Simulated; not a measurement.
# SnO2: stress in a strained cell, part 2 of 2

SnO2 is deformed so: zz strain of -3 %. What stress and forces result, by LAPW, PAW and all-electron datasets made for the crystal?

DFT LDA; a database cell (COD). «Crystal datasets» are all-electron PAW datasets made for this crystal. The steps go on from the part before.

### Step 5. All-electron PAW on datasets made for the crystal

File input.yaml:

```yaml
crystal:
  lattice:
    - [4.73735, 0.0, 0.0]
    - [0.0, 4.73735, 0.0]
    - [0.0, 0.0, 3.090808]
  atoms:
    - { symbol: Sn, position: [0.0, 0.0, 0.0] }
    - { symbol: Sn, position: [0.5, 0.5, 0.5] }
    - { symbol: O, position: [0.30562, 0.30562, 0.0] }
    - { symbol: O, position: [0.19438, 0.80562, 0.5] }
    - { symbol: O, position: [0.69438, 0.69438, 0.0] }
    - { symbol: O, position: [0.80562, 0.19438, 0.5] }
kpoints:
  mp_grid: { grid: [4, 4, 6] }
scf:
  occupations: { method: fermi_dirac, width: 0.03 }
hamiltonian:
  xc: lda
  pseudopotentials: { kind: all_electron, datasets: crystal }
output:
  forces: true
  stress: true
  eigenvalues: true
  efg: { contact_densities: true }
```

Run with:

```
> dft run input.yaml --threads 2 --pin off --max-ram 8192MiB --backend cpu --events-out ev --progress --plain --runs-dir out
```

Log:

```text
hamiltonian.pseudopotentials.datasets: crystal makes datasets for this crystal and solves the spheres of its atoms anew in each pass: cutoff 460.0 eV, the density's 1840.0 eV; for an error of 0.50 meV an atom under PBE, 3.0 meV for the cell; an energy difference from a run of another recipe may be off by several times the error for the cell, under r2SCAN by more, where some 0.1 meV an atom stays at smaller errors; O in spheres of 0.900 Å, 6 of its electrons in bands; Sn in spheres of 1.111 Å, 14 of its electrons in bands, 8 on its site; only band paths and densities of states list, in semicore columns, the levels of the semicore shells that are solved separately: 4s of Sn, 4p of Sn
Sn: output.efg is read without spin–orbit coupling, which moves field gradients at and beside such atoms by some per cent and up to a factor of two; PAW files take it under magnetization.noncollinear and magnetization.spin_orbit
Engine: dft
Pseudopotentials: kind: all_electron
Pseudopotential: Sn, paw, valence charge 22, recommended cutoff 460 eV (normal), Koelling and Harmon's equation, gaussian nucleus
Pseudopotential: O, paw, valence charge 6, recommended cutoff 460 eV (normal), Koelling and Harmon's equation, gaussian nucleus
Functional definition: SPW92
  exchange = slater_x
  correlation = pw_c
Crystal: 6 atoms, lattice volume = 69.365 Å³
Basis set: ecut = 460 eV, 1559 PW (Γ)
Bands: 32, of which v1, the nominal top of the filled ones, is band 26 counted from 1 (25 counted from 0)
Symmetry: 16 space group operations
Space group: P42/mnm (ITA 136), of the structure as read, at distance tolerance 4.1e-5 Å
k-points: 24 of 96
Non-local potential: Sn, projectors of the file, l = 0: 1, l = 1: 1, l = 2: 2
Non-local potential: O, projectors of the file, l = 0: 1, l = 1: 2
PAW form: soft (Blöchl's): semilocal exchange-correlation on the pseudo side does not see the compensation charge
PAW one-centre angular grid: Sn, 590 points (default); XC on its mesh's 1793 points in the sphere
PAW one-centre angular grid: O, 110 points (default); XC on its mesh's 1909 points in the sphere
Initial density: superposition of atomic densities (neutral atoms: chi_scale 0, normalization atom)
Initial wavefunctions: pseudopotential atomic-orbital guess
Functional: x = slater, c = lda
iter 1 solved again at ethr=3.55e-2 eV; its pass at ethr=1.00e-1 eV (dr2=1.84e1 eV) is discarded
SCF iter   1: F=—  HF=-344040.653724 eV  |F-HF|=—  |Δ(HF+E_count)|=         —  Δρ=1.70e-1  dr2=1.87e1  ethr=3.55e-2  ⟨swp⟩=2.2  Hψ=3706  notcnv=0
preconditioner: auto → Resta (q_TF=auto, 2.600 Å⁻¹)  ε∞=3.6  [insulator: Δε(μ)=3.726 eV  Ē_g=19.758 eV  σ=0.030 eV  W_gap=1.00  n_scr=18 (ndim 8)  ℏωp=32.2 eV  f_vac=0.000  D(μ)=0.00/eV (n_scr^D=0)  ε∞_Penn≈3.6]
iter 2 solved again at ethr=1.35e-3 eV; its pass at ethr=3.55e-2 eV (dr2=7.04e-1 eV) is discarded
SCF iter   2: F=—  HF=-344035.333766 eV  |F-HF|=—  |Δ(HF+E_count)|=    5.32e0  Δρ=4.83e-2  dr2=7.01e-1  ethr=1.35e-3  ⟨swp⟩=2.8  Hψ=3501  notcnv=0  defer=7
SCF iter   3: F=—  HF=-344035.112168 eV  |F-HF|=—  |Δ(HF+E_count)|=   2.22e-1  Δρ=2.52e-2  dr2=2.35e-1  ethr=1.35e-3  ⟨swp⟩=2.0  Hψ=1537  notcnv=0  defer=1
SCF iter   4: F=—  HF=-344035.036788 eV  |F-HF|=—  |Δ(HF+E_count)|=   7.54e-2  Δρ=3.23e-3  dr2=3.14e-3  ethr=4.52e-4  ⟨swp⟩=3.8  Hψ=1893  notcnv=0  defer=7
SCF iter   5: F=—  HF=-344035.039478 eV  |F-HF|=—  |Δ(HF+E_count)|=   2.69e-3  Δρ=8.13e-4  dr2=2.27e-4  ethr=6.05e-6  ⟨swp⟩=3.4  Hψ=2195  notcnv=0  defer=11
SCF iter   6: F=—  HF=-344035.039322 eV  |F-HF|=—  |Δ(HF+E_count)|=   1.56e-4  Δρ=1.80e-4  dr2=1.47e-5  ethr=4.36e-7  ⟨swp⟩=3.2  Hψ=2046  notcnv=0  defer=7
SCF iter   7: F=—  HF=-344035.039318 eV  |F-HF|=—  |Δ(HF+E_count)|=   3.82e-6  Δρ=5.18e-5  dr2=1.45e-6  ethr=2.82e-8  ⟨swp⟩=3.2  Hψ=1616  notcnv=0  defer=7
SCF iter   8: F=-344035.039318 eV  HF=-344035.039318 eV  |F-HF|=2.22e-8  |Δ(HF+E_count)|=   5.41e-8  Δρ=8.95e-6  dr2=4.92e-8  ethr=2.78e-9  ⟨swp⟩=3.2  Hψ=1690  notcnv=0  defer=5
SCF 1 converged in 8 iterations: F = -344035.039315 eV  dr2 = 4.92e-8
  Residual-converged pass: ⟨swp⟩=3.1  Hψ=1889  notcnv=0  max |occ|·‖R‖ = 6.6e-6 eV (tolerance 6.7e-6 eV)  dr2=5.13e-8  dr2_onsite=1.52e-8  max |Δocc| = 7.2e-18
SCF converged after 8 iterations
Free energy (F): -344035.039315 eV
Harris-Foulkes:  -344035.039315 eV  (|F-HF|=2.22e-8)
Internal energy: -344035.039315 eV  (E = F + TS)
E sigma→0 (E₀):  -344035.039315 eV
Past the cutoff: the bands carry plane waves up to 1.75 times it, of which those up to 1.5 times it add -0.000112 eV an atom, each by itself; the spheres take 0.000259 eV an atom off the energy for waves past 1.75 times it
By the cutoff:   a pressure is off by up to 0.009 GPa (1.2 times the spheres' own share and the shells' term, over an atom's volume, and 0.004 GPa: a bound that held against runs at twice the plane waves)
Past the cutoffs: a stress includes 0.0033 GPa for waves and charges beyond them, in addition to the slope of what the spheres take
In the spheres:  the bands' charges fall short by 6.0e-6 e at most (sound up to 1e-3), those of shells solved beside the bands by 2.7e-7 e (sound up to 5e-4)
Fermi energy:    12.778657 eV
--- Per-component energies (eV) ---
  The terms above E_closure are by the made datasets' own strengths, without shells solved beside the bands.
--- Forces (eV/Å), atoms counted from 1 ---
  atom   1  Sn     0.00000000    -0.00000000     0.00000000
  atom   2  Sn     0.00000000     0.00000000     0.00000000
  atom   3  O     -0.13815390    -0.13815390     0.00000000
  atom   4  O      0.13815390    -0.13815390     0.00000000
  atom   5  O      0.13815390     0.13815390     0.00000000
  atom   6  O     -0.13815390     0.13815390     0.00000000
  max |Σ_I F_I| component: 5.55e-17 eV/Å
--- Stress (GPa, compression-positive) ---
        4.022636       0.000000       0.000000
        0.000000       4.022636       0.000000
        0.000000       0.000000      14.495453
  P = ⅓ Tr σ = 7.5136 GPa (75.136 kbar)
  It holds what live shells' own plane waves past their cutoff add
--- PAW observables at the nuclei: V_zz in 10²¹ V/m², potentials from the cell's mean, atoms counted from 1 ---
  atom   1  Sn V_zz =    -5.883479   η = 0.0170   by run symmetry: allowed
            electrostatic potential = -8170.508808 V   contact ρ = 1231190.121046 e/Å³
  atom   2  Sn V_zz =    -5.883479   η = 0.0170   by run symmetry: allowed
            electrostatic potential = -8170.508808 V   contact ρ = 1231190.121046 e/Å³
  atom   3  O  V_zz =    -9.971546   η = 0.1512   by run symmetry: allowed
            electrostatic potential = -625.295125 V   contact ρ = 2124.997797 e/Å³
  atom   4  O  V_zz =    -9.971546   η = 0.1512   by run symmetry: allowed
            electrostatic potential = -625.295125 V   contact ρ = 2124.997797 e/Å³
  atom   5  O  V_zz =    -9.971546   η = 0.1512   by run symmetry: allowed
            electrostatic potential = -625.295125 V   contact ρ = 2124.997797 e/Å³
  atom   6  O  V_zz =    -9.971546   η = 0.1512   by run symmetry: allowed
            electrostatic potential = -625.295125 V   contact ρ = 2124.997797 e/Å³
--- Band table (eV; the first three rows and the last of 24) ---
  k-point 0: bands = ["-9.1297", "-8.3747", "-7.9468", "-7.9292", "-7.9292", "-7.7835", "-7.7580", "-7.6531", "-7.6460", "-7.6460", "-6.9829", "-5.0124", "-5.0124", "-3.0351", "3.5730", "7.5733", "7.5733", "8.0518", "8.6475", "9.9346", "10.0126", "10.8310", "10.8310", "11.1183", "11.1183", "11.9942", "13.5631", "18.4736", "18.4736"]
  k-point 1: bands = ["-8.9741", "-8.2417", "-8.2417", "-8.1660", "-7.8836", "-7.8076", "-7.7438", "-7.6904", "-7.6904", "-7.6532", "-6.8358", "-4.5062", "-4.5062", "-3.2442", "3.5442", "7.7775", "7.8604", "7.8604", "8.4026", "8.8430", "9.7398", "9.8031", "9.8031", "11.1673", "11.1673", "11.7501", "15.0239", "19.0485", "19.6161"]
  k-point 2: bands = ["-8.7127", "-8.7127", "-8.6098", "-8.0118", "-7.7639", "-7.7639", "-7.7336", "-7.7129", "-7.7105", "-7.6584", "-6.2323", "-3.9497", "-3.6167", "-3.6167", "3.6796", "6.1988", "7.6005", "8.0410", "8.0410", "8.8103", "8.8103", "8.9255", "9.4004", "10.9449", "10.9449", "11.0879", "17.0212", "19.2329", "20.7163"]
  k-point 23: bands = ["-8.9193", "-8.9193", "-8.2629", "-8.2629", "-7.8023", "-7.8023", "-7.6702", "-7.6702", "-7.6144", "-7.6144", "-4.9030", "-4.9030", "-3.2745", "-3.2745", "3.7090", "3.7090", "6.6895", "6.6895", "9.3243", "9.3243", "9.4245", "9.4245", "10.9513", "10.9513", "11.0603", "11.0603", "16.9028", "16.9028", "20.7727"]
```

Wall time 5.3 s (2 threads of Intel Xeon 6975P-C (Granite Rapids), shared host); peak memory 0.82 GiB.

This run gives: pressure 7.51 GPa; gap on the k mesh 1.57 eV; largest force 0.195 eV/Å; Vzz Sn1 -5.88 (η = 0.02), O3 -9.97 (η = 0.15) (10²¹ V/m²).

### Step 6. Side by side

Stress (GPa, compression positive):

| method | xx | yy | zz | yz | xz | xy |
| --- | --- | --- | --- | --- | --- | --- |
| LAPW | 4.02 | 4.02 | 14.50 | 0.00 | 0.00 | 0.00 |
| PAW | 3.92 | 3.92 | 14.35 | 0.00 | 0.00 | 0.00 |
| crystal datasets | 4.02 | 4.02 | 14.50 | 0.00 | 0.00 | 0.00 |

Forces (eV/Å):

| atom | LAPW x | LAPW y | LAPW z | PAW x | PAW y | PAW z | crystal datasets x | crystal datasets y | crystal datasets z |
| --- | --- | --- | --- | --- | --- | --- | --- | --- | --- |
| Sn1 | 0.000 | 0.000 | 0.000 | 0.000 | 0.000 | 0.000 | 0.000 | 0.000 | 0.000 |
| Sn2 | 0.000 | 0.000 | 0.000 | 0.000 | 0.000 | 0.000 | 0.000 | 0.000 | 0.000 |
| O3 | -0.138 | -0.138 | 0.000 | -0.138 | -0.138 | 0.000 | -0.138 | -0.138 | 0.000 |
| O4 | 0.138 | -0.138 | 0.000 | 0.138 | -0.138 | 0.000 | 0.138 | -0.138 | 0.000 |
| O5 | 0.138 | 0.138 | 0.000 | 0.138 | 0.138 | 0.000 | 0.138 | 0.138 | 0.000 |
| O6 | -0.138 | 0.138 | 0.000 | -0.138 | 0.138 | 0.000 | -0.138 | 0.138 | 0.000 |

| method | pressure (GPa) | gap on the k mesh (eV) | largest force (eV/Å) | Vzz Sn1 (10²¹ V/m²) | Vzz O3 (10²¹ V/m²) | SCF cycles, all passes |
| --- | --- | --- | --- | --- | --- | --- |
| LAPW | 7.51 | 1.57 | 0.195 | – | – | 8 |
| PAW | 7.40 | 1.56 | 0.195 | -5.85 | -10.13 | 6 |
| crystal datasets | 7.51 | 1.57 | 0.195 | -5.88 | -9.97 | 8 |

### Step 7. Results

This closing draws on all 2 parts.

| quantity | value |
| --- | --- |
| pressure | LAPW 7.51, PAW 7.40, crystal datasets 7.51 GPa |
| largest shear or deviatoric stress (LAPW) | 6.98 GPa |

What this shows: The largest part of the stress beyond the pressure is 6.98 GPa in size, in the zz component; the atoms are carried along and not relaxed. No run of the undeformed cell stands beside it, so the pressure holds what the given cell had before the change. PAW: stress within 0.15 GPa of LAPW, forces within 1 meV/Å. Crystal datasets: stress within 0.01 GPa of LAPW, forces within 1 meV/Å.
